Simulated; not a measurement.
# C2H6AlFO2: single points with varied inputs

How do the results and run time of C2H6AlFO2 respond when the settings are drawn wide?

The runs use an electronic-structure code, Gaussian basis; the settings change from run to run.

### 1 The geometry

The structure was relaxed beforehand with PBE0-D4 in a triple-zeta def2 set.

SMILES `C[O][Al]([F])[O]C`, 12 atoms, charge 0, spin multiplicity 1.

Atoms are counted from 1 here; the program's logs count them from 0.

Bond lengths: C1–O2 1.395 Å, C1–H7 1.095 Å, C1–H8 1.097 Å, C1–H9 1.095 Å, O2–Al3 1.669 Å, Al3–F4 1.639 Å, Al3–O5 1.669 Å, O5–C6 1.395 Å, C6–H10 1.095 Å, C6–H11 1.095 Å, C6–H12 1.097 Å. Angles: O2–C1–H7 110.0°, O2–C1–H8 112.8°, O2–C1–H9 110.0°, H7–C1–H8 107.9°, H7–C1–H9 107.9°, H8–C1–H9 108.0°, C1–O2–Al3 139.5°, O2–Al3–F4 117.0°, O2–Al3–O5 126.0°, F4–Al3–O5 117.0°, Al3–O5–C6 139.9°, O5–C6–H10 110.0°, O5–C6–H11 110.0°, O5–C6–H12 112.8°, H10–C6–H11 107.9°, H10–C6–H12 108.0°, H11–C6–H12 108.0°.

### 2 wB97M-V/aug-pcseg-2

Options: multiplicity 3.

The input, in.yaml:

```yaml
crystal:
  periodic: [false, false, false]
  atoms:
    - {symbol: C, position_ang: [-1.234701, -1.590592, 0.559447]}
    - {symbol: O, position_ang: [-1.271360, -0.286897, 1.055322]}
    - {symbol: Al, position_ang: [-0.478035, 1.168663, 0.858954]}
    - {symbol: F, position_ang: [-0.993779, 2.425802, 1.774840]}
    - {symbol: O, position_ang: [0.791652, 1.461471, -0.183716]}
    - {symbol: C, position_ang: [1.572030, 0.794032, -1.128022]}
    - {symbol: H, position_ang: [-1.051493, -2.297060, 1.375357]}
    - {symbol: H, position_ang: [-0.452827, -1.736280, -0.195585]}
    - {symbol: H, position_ang: [-2.196533, -1.844939, 0.102735]}
    - {symbol: H, position_ang: [2.625329, 0.821809, -0.831073]}
    - {symbol: H, position_ang: [1.483355, 1.285510, -2.102167]}
    - {symbol: H, position_ang: [1.283262, -0.256619, -1.251893]}
basis:
  gaussian: {orbitals: aug-pcseg-2}
magnetization: {spin_polarized: true, initial_magnetization: 2}
hamiltonian: {xc: {name: wB97M-V}}
```

Started as:

```bash
dft run in.yaml --threads 4 --pin off --events-out ev --progress --plain --max-ram 10444MiB
```

Log, cut to the lines that bear on the results:

```text
Functional definition: wB97M-V
  name "wB97M-V"
  cite "Mardirossian & Head-Gordon, J. Chem. Phys. 144, 214110 (2016) doi:10.1063/1.4952647"
  cite "Becke, J. Chem. Phys. 107, 8554 (1997) doi:10.1063/1.475007"
  cite "Vydrov & Van Voorhis, J. Chem. Phys. 133, 244103 (2010) doi:10.1063/1.3521275"
  # Of w^i u^j: cxij and so on, Table III.
[...]
  gx(w, u) = 1 - cx + cx01*u + cx10*w
  gss(w, u) = css00 + css04*u^4 + css10*w + css20*w^2 + css43*w^4*u^3
  gos(w, u) = cos00 + cos10*w + (cos20 + cos21*u)*w^2 + (cos60 + cos61*u)*w^6
[...]
      + integral(e_c_pw_mod_opposite_spin*gos(b97_w_opposite, b97_u_opposite)) + vv10(b, c)
1680 factors; their error is unknown
752 factors; integrals over basis functions are off by at most 2.8e-5 eV
[...]
mean field -15578.21181517 eV, -572.4887249164 hartree, gradient 9.6e-6 eV, S^2 2.010249; 6 other end points of the search recorded, 0 dependent functions left out
reference -15578.21190451 eV, -572.4887281994 hartree; 29, 27 occupied and 389, 391 virtual orbitals, 1680 factors
Total energy: -15578.21190451 eV, -572.4887281994 hartree
```

Wall time 3.2 min (4 threads of AMD EPYC 9R45, shared host); peak memory 4.3 GiB.

⟨S²⟩ 2.010.

### 3 PBE/def2-TZVPD

Options: high accuracy.

in.yaml: that of step 2 with these lines changed.

```diff
@@ -16,4 +16,5 @@
 basis:
-  gaussian: {orbitals: aug-pcseg-2}
-magnetization: {spin_polarized: true, initial_magnetization: 2}
-hamiltonian: {xc: {name: wB97M-V}}
+  gaussian: {orbitals: def2-TZVPD}
+hamiltonian: {xc: {name: PBE}}
+accuracy: high
+output: {forces: true}
```

The command is unchanged.

Log, cut to the lines that bear on the results:

```text
Functional definition: PBE
  name "PBE"
  cite "Perdew, Burke & Ernzerhof, Phys. Rev. Lett. 77, 3865 (1996) doi:10.1103/PhysRevLett.77.3865"
  parent pbe
[...]
4746 factors; integrals over basis functions are off by at most 6.4e-9 eV
[...]
mean field -15574.45425110 eV, -572.3506369836 hartree, gradient 2.6e-8 eV, S^2 0.000000; 0 other end points of the search recorded, 0 dependent functions left out
[...]
reference -15574.45425686 eV, -572.3506371954 hartree; 28, 28 occupied and 263, 263 virtual orbitals, 4746 factors
Total energy: -15574.45425686 eV, -572.3506371954 hartree
Atom 0 at    -1.234701    -1.590592     0.559447 Å, force     0.025227    -0.200682    -0.095777 eV/Å
Atom 1 at    -1.271360    -0.286897     1.055322 Å, force    -0.272446     0.091080     0.278974 eV/Å
Atom 2 at    -0.478035     1.168663     0.858954 Å, force     0.041253    -0.106145    -0.074540 eV/Å
Atom 3 at    -0.993779     2.425802     1.774840 Å, force    -0.180090     0.438650     0.319077 eV/Å
Atom 4 at     0.791652     1.461471    -0.183716 Å, force     0.076462     0.386559     0.069305 eV/Å
Atom 5 at     1.572030     0.794032    -1.128022 Å, force     0.110954    -0.128544    -0.146524 eV/Å
Atom 6 at    -1.051493    -2.297060     1.375357 Å, force     0.038967    -0.188347     0.190556 eV/Å
Atom 7 at    -0.452827    -1.736280    -0.195585 Å, force     0.179141    -0.066371    -0.185358 eV/Å
Atom 8 at    -2.196533    -1.844939     0.102735 Å, force    -0.231734    -0.082078    -0.112299 eV/Å
Atom 9 at     2.625329     0.821809    -0.831073 Å, force     0.265213     0.001228     0.055115 eV/Å
Atom 10 at     1.483355     1.285510    -2.102167 Å, force    -0.006263     0.111242    -0.246611 eV/Å
Atom 11 at     1.283262    -0.256619    -1.251893 Å, force    -0.046683    -0.256589    -0.051918 eV/Å
Dipole moment:     0.205498    -0.495545    -0.362488 e Å
```

Wall time 8.5 s (4 threads of AMD EPYC 9R45, shared host); peak memory 2.4 GiB.

Largest force 0.572 eV/Å, dipole 3.11 D.

### 4 wB97X/cc-pVTZ-DK

Set apart from the defaults: charge -1, multiplicity 2, atoms shaken by 0.03 Å.

The input, in.yaml:

```yaml
crystal:
  periodic: [false, false, false]
  atoms:
    - {symbol: C, position_ang: [-1.244021, -1.686411, 0.594550]}
    - {symbol: O, position_ang: [-1.255784, -0.275657, 1.047778]}
    - {symbol: Al, position_ang: [-0.426651, 1.122161, 0.898247]}
    - {symbol: F, position_ang: [-1.029748, 2.411655, 1.797630]}
    - {symbol: O, position_ang: [0.829394, 1.460176, -0.172842]}
    - {symbol: C, position_ang: [1.647665, 0.777311, -1.093617]}
    - {symbol: H, position_ang: [-1.084746, -2.260002, 1.348644]}
    - {symbol: H, position_ang: [-0.450694, -1.739283, -0.154062]}
    - {symbol: H, position_ang: [-2.207417, -1.910016, 0.086148]}
    - {symbol: H, position_ang: [2.615954, 0.783163, -0.840468]}
    - {symbol: H, position_ang: [1.485864, 1.276683, -2.036919]}
    - {symbol: H, position_ang: [1.289556, -0.272053, -1.211831]}
basis:
  gaussian: {orbitals: cc-pVTZ-DK}
total_charge: -1
magnetization: {spin_polarized: true, initial_magnetization: 1}
hamiltonian: {xc: {name: wB97X}}
output: {forces: true}
```

The command is unchanged.

Log, cut to the lines that bear on the results:

```text
Functional definition: wB97X
  name "wB97X"
  cite "Chai & Head-Gordon, J. Chem. Phys. 128, 084106 (2008) doi:10.1063/1.2834918"
  cite "Becke, J. Chem. Phys. 107, 8554 (1997) doi:10.1063/1.475007"
[...]
  # The coefficients of nought are those of the uniform gas.
[...]
      + exact_x_lr(omega)
[...]
      + integral(e_c_pw_opposite_spin*poly(b97_u_opposite, 1, cos1, cos2, cos3, cos4))
1445 factors; their error is unknown
348 factors; integrals over basis functions are off by at most 7.6e-6 eV
[...]
mean field -15601.36629481 eV, -573.3396363483 hartree, gradient 5.6e-5 eV, S^2 0.751310; 2 other end points of the search recorded, 0 dependent functions left out
[...]
reference -15601.36626391 eV, -573.3396352127 hartree; 29, 28 occupied and 239, 240 virtual orbitals, 1445 factors
Total energy: -15601.36626391 eV, -573.3396352127 hartree
Relativity: scalar
[...]
Atom 2 at    -0.426651     1.122161     0.898247 Å, force     1.885429     1.083562     1.723839 eV/Å
Atom 3 at    -1.029748     2.411655     1.797630 Å, force    -0.564605     0.717529    -0.094594 eV/Å
Atom 4 at     0.829394     1.460176    -0.172842 Å, force     1.313845     0.497807    -1.330284 eV/Å
Atom 5 at     1.647665     0.777311    -1.093617 Å, force    -5.113715    -0.222631    -0.489474 eV/Å
Atom 6 at    -1.084746    -2.260002     1.348644 Å, force     1.048217    -3.820018     4.887961 eV/Å
Atom 7 at    -0.450694    -1.739283    -0.154062 Å, force     0.090475    -0.522197    -0.008833 eV/Å
Atom 8 at    -2.207417    -1.910016     0.086148 Å, force     0.462832     0.030577     0.395069 eV/Å
Atom 9 at     2.615954     0.783163    -0.840468 Å, force     3.789154     0.066899     1.114571 eV/Å
Atom 10 at     1.485864     1.276683    -2.036919 Å, force     0.363962     0.020618    -0.757433 eV/Å
Atom 11 at     1.289556    -0.272053    -1.211831 Å, force     0.409058     0.293052    -0.018562 eV/Å
Dipole moment:     0.033316    -0.700790    -0.816566 e Å
```

It took 8 s on 4 threads of AMD EPYC 9R45, shared host; peak memory 1.2 GiB.

Largest force 8.208 eV/Å, ⟨S²⟩ 0.751.

### 5 B97/def2-SVP

Set apart from the defaults: unrestricted orbitals, coordinates scaled by 1.05.

The input, in.yaml:

```yaml
crystal:
  periodic: [false, false, false]
  atoms:
    - {symbol: C, position_ang: [-1.296436, -1.670121, 0.587419]}
    - {symbol: O, position_ang: [-1.334928, -0.301242, 1.108088]}
    - {symbol: Al, position_ang: [-0.501936, 1.227097, 0.901902]}
    - {symbol: F, position_ang: [-1.043468, 2.547092, 1.863582]}
    - {symbol: O, position_ang: [0.831234, 1.534544, -0.192901]}
    - {symbol: C, position_ang: [1.650631, 0.833734, -1.184424]}
    - {symbol: H, position_ang: [-1.104068, -2.411913, 1.444125]}
    - {symbol: H, position_ang: [-0.475469, -1.823094, -0.205365]}
    - {symbol: H, position_ang: [-2.306360, -1.937186, 0.107872]}
    - {symbol: H, position_ang: [2.756596, 0.862900, -0.872627]}
    - {symbol: H, position_ang: [1.557523, 1.349785, -2.207275]}
    - {symbol: H, position_ang: [1.347425, -0.269450, -1.314488]}
basis:
  gaussian: {orbitals: def2-SVP}
magnetization: {spin_polarized: true, initial_magnetization: 0}
hamiltonian: {xc: {name: B97}}
output: {forces: true}
```

The command is unchanged.

Log, cut to the lines that bear on the results:

```text
Functional definition: B97
  name "B97"
  cite "Becke, J. Chem. Phys. 107, 8554 (1997) doi:10.1063/1.475007"
[...]
      + integral(e_c_pw_opposite_spin*poly(b97_u_opposite, cos0, cos1, cos2))
1151 factors; integrals over basis functions are off by at most 1.0e-3 eV
[...]
mean field -15570.37185537 eV, -572.2006117079 hartree, gradient 5.8e-5 eV, S^2 0.000000; 0 other end points of the search recorded, 0 dependent functions left out
[...]
reference -15570.37188383 eV, -572.2006127536 hartree; 28, 28 occupied and 90, 90 virtual orbitals, 1151 factors
Total energy: -15570.37188383 eV, -572.2006127536 hartree
Atom 0 at    -1.296436    -1.670121     0.587419 Å, force     0.058972     0.637512     0.171987 eV/Å
Atom 1 at    -1.334928    -0.301242     1.108088 Å, force     0.662453    -0.576657    -0.798945 eV/Å
Atom 2 at    -0.501936     1.227097     0.901902 Å, force     0.048400    -0.119016    -0.084753 eV/Å
Atom 3 at    -1.043468     2.547092     1.863582 Å, force     0.538139    -1.311562    -0.956114 eV/Å
Atom 4 at     0.831234     1.534544    -0.192901 Å, force     0.038281    -1.094599    -0.426973 eV/Å
Atom 5 at     1.650631     0.833734    -1.184424 Å, force    -0.419166     0.230270     0.461160 eV/Å
Atom 6 at    -1.104068    -2.411913     1.444125 Å, force    -0.219537     0.919752    -0.933578 eV/Å
Atom 7 at    -0.475469    -1.823094    -0.205365 Å, force    -0.921947     0.206189     0.901799 eV/Å
Atom 8 at    -2.306360    -1.937186     0.107872 Å, force     1.136805     0.383636     0.572090 eV/Å
Atom 9 at     2.756596     0.862900    -0.872627 Å, force    -1.296116     0.009061    -0.291426 eV/Å
Atom 10 at     1.557523     1.349785    -2.207275 Å, force     0.054860    -0.539566     1.213438 eV/Å
Atom 11 at     1.347425    -0.269450    -1.314488 Å, force     0.318857     1.254980     0.171314 eV/Å
Dipole moment:     0.243461    -0.587203    -0.429477 e Å
```

Wall time 1.9 s (4 threads of AMD EPYC 9R45, shared host); peak memory 0.49 GiB.

Largest force 1.710 eV/Å, dipole 3.68 D, ⟨S²⟩ 0.000.

### 6 PBE/cc-pVTZ

Options: density fitting with cc-pVTZ-jkfit, D3(BJ) dispersion.

The input, in.yaml:

```yaml
crystal:
  periodic: [false, false, false]
  atoms:
    - {symbol: C, position_ang: [-1.234701, -1.590592, 0.559447]}
    - {symbol: O, position_ang: [-1.271360, -0.286897, 1.055322]}
    - {symbol: Al, position_ang: [-0.478035, 1.168663, 0.858954]}
    - {symbol: F, position_ang: [-0.993779, 2.425802, 1.774840]}
    - {symbol: O, position_ang: [0.791652, 1.461471, -0.183716]}
    - {symbol: C, position_ang: [1.572030, 0.794032, -1.128022]}
    - {symbol: H, position_ang: [-1.051493, -2.297060, 1.375357]}
    - {symbol: H, position_ang: [-0.452827, -1.736280, -0.195585]}
    - {symbol: H, position_ang: [-2.196533, -1.844939, 0.102735]}
    - {symbol: H, position_ang: [2.625329, 0.821809, -0.831073]}
    - {symbol: H, position_ang: [1.483355, 1.285510, -2.102167]}
    - {symbol: H, position_ang: [1.283262, -0.256619, -1.251893]}
basis:
  gaussian: {orbitals: cc-pVTZ, fitting: {mean_field: cc-pVTZ-jkfit}}
hamiltonian: {xc: {name: PBE}, dispersion: d3bj}
```

Launched as before.

Log:

```text
Functional definition: PBE
  name "PBE"
  cite "Perdew, Burke & Ernzerhof, Phys. Rev. Lett. 77, 3865 (1996) doi:10.1103/PhysRevLett.77.3865"
  parent pbe
  parameter kappa = 0.804
  parameter beta = 0.06672455060314922
  exchange = pbe_x(kappa = kappa, mu = beta*pi^2/3)
  correlation = pbe_c(beta = beta)
696 factors; integrals over basis functions are off by at most 8.4e-1 eV
mean field evaluation 1: about -15556.0762 eV, gradient 9.9e1 eV
mean field evaluation 2: about -15495.1848 eV, gradient 2.0e2 eV
mean field evaluation 4: about -15573.4099 eV, gradient 1.6e1 eV
mean field evaluation 8: about -15573.8151 eV, gradient 3.2e-1 eV
mean field evaluation 16: about -15573.8189 eV, gradient 1.1e-4 eV
mean field -15573.81887582 eV, -572.3272873727 hartree, gradient 2.9e-5 eV, S^2 0.000000; 0 other end points of the search recorded, 0 dependent functions left out
reference -15573.81892865 eV, -572.3272893144 hartree; 28, 28 occupied and 240, 240 virtual orbitals, 696 factors
Total energy: -15574.01537835 eV, -572.3345087074 hartree
```

Wall time 0.7 s (4 threads of AMD EPYC 9R45, shared host); peak memory 0.38 GiB.

[end of part 1 of 2]
